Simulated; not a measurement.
The system is MoRh.

```
Rh Mo
1.0
     2.79543    0.00000    0.00000
    -1.39772    2.42092    0.00000
     0.00000    0.00000    4.43737
Rh Mo
1 1
Direct
  0.33333 0.66667 0.00000
  0.00000 0.00000 0.50000
```

The cell comes from a database or a generator and needn't be the stable form of this composition.

| Property | Result |
| --- | --- |
| Program | unnamed code |
| Task | relaxation of cell and atoms |
| Functional | PBEsol0 |
| Potentials or basis | built-in PAW |
| Cutoff | 420 eV (not typed: the program's choice for these potentials) |
| k mesh | 6 × 6 × 3 |
| Occupations | fermi-dirac, width 0.05 eV |
| Spin | no spin polarisation |

At the start: volume 15.01 Å³/atom.

**Question.** How do energy, volume and symmetry change on relaxing?

**Answer.** It ends after 5 steps and the volume is 14.02 Å³/atom (-6.7 %); space group P-6m2 (No. 187, to 0.05 Å).

Step by step:
| step | energy change (eV) | largest force (eV/Å) | volume (Å³) |
| --- | --- | --- | --- |
| 1 | 0.0000 | 0.0000 | 30.03 |
| 2 | -0.0086 | 0.0000 | 26.32 |
| 3 | -0.1266 | 0.0000 | 28.25 |
| 4 | -0.1285 | 0.0000 | 28.03 |
| 5 | -0.1278 | 0.0000 | 28.03 |

Final structure:
```yaml
crystal:
  lattice:
    - [2.72341, 0.00000, 0.00000]
    - [-1.36170, 2.35854, 0.00000]
    - [0.00000, 0.00000, 4.36426]
  atoms:
    - { symbol: Rh, position: [0.33333, 0.66667, 0.00000] }
    - { symbol: Mo, position: [0.00000, 0.00000, 0.50000] }
```

Caveat: the k mesh is coarse (spacing up to 0.47 Å⁻¹), so the values aren't converged, least of all with exact exchange; the plane-wave basis is chosen anew once the cell has moved, so the energies of steps on either side of that aren't comparable; the PAW data sets come from PBE, with cores solved anew for the run's functional, which leaves a small shift of forces and pressure.

A run of the PBEsol0 cell relaxation behind this (2 atoms in its input) took 55 s on 2 threads of Arm Neoverse V1, with a peak memory of 0.79 GiB. Launch command: `dft run input.yaml --threads 2 --pin off --max-ram 5632MiB --backend cpu --events-out ev --progress --plain --runs-dir out`. The host was shared, and the program was a development build.
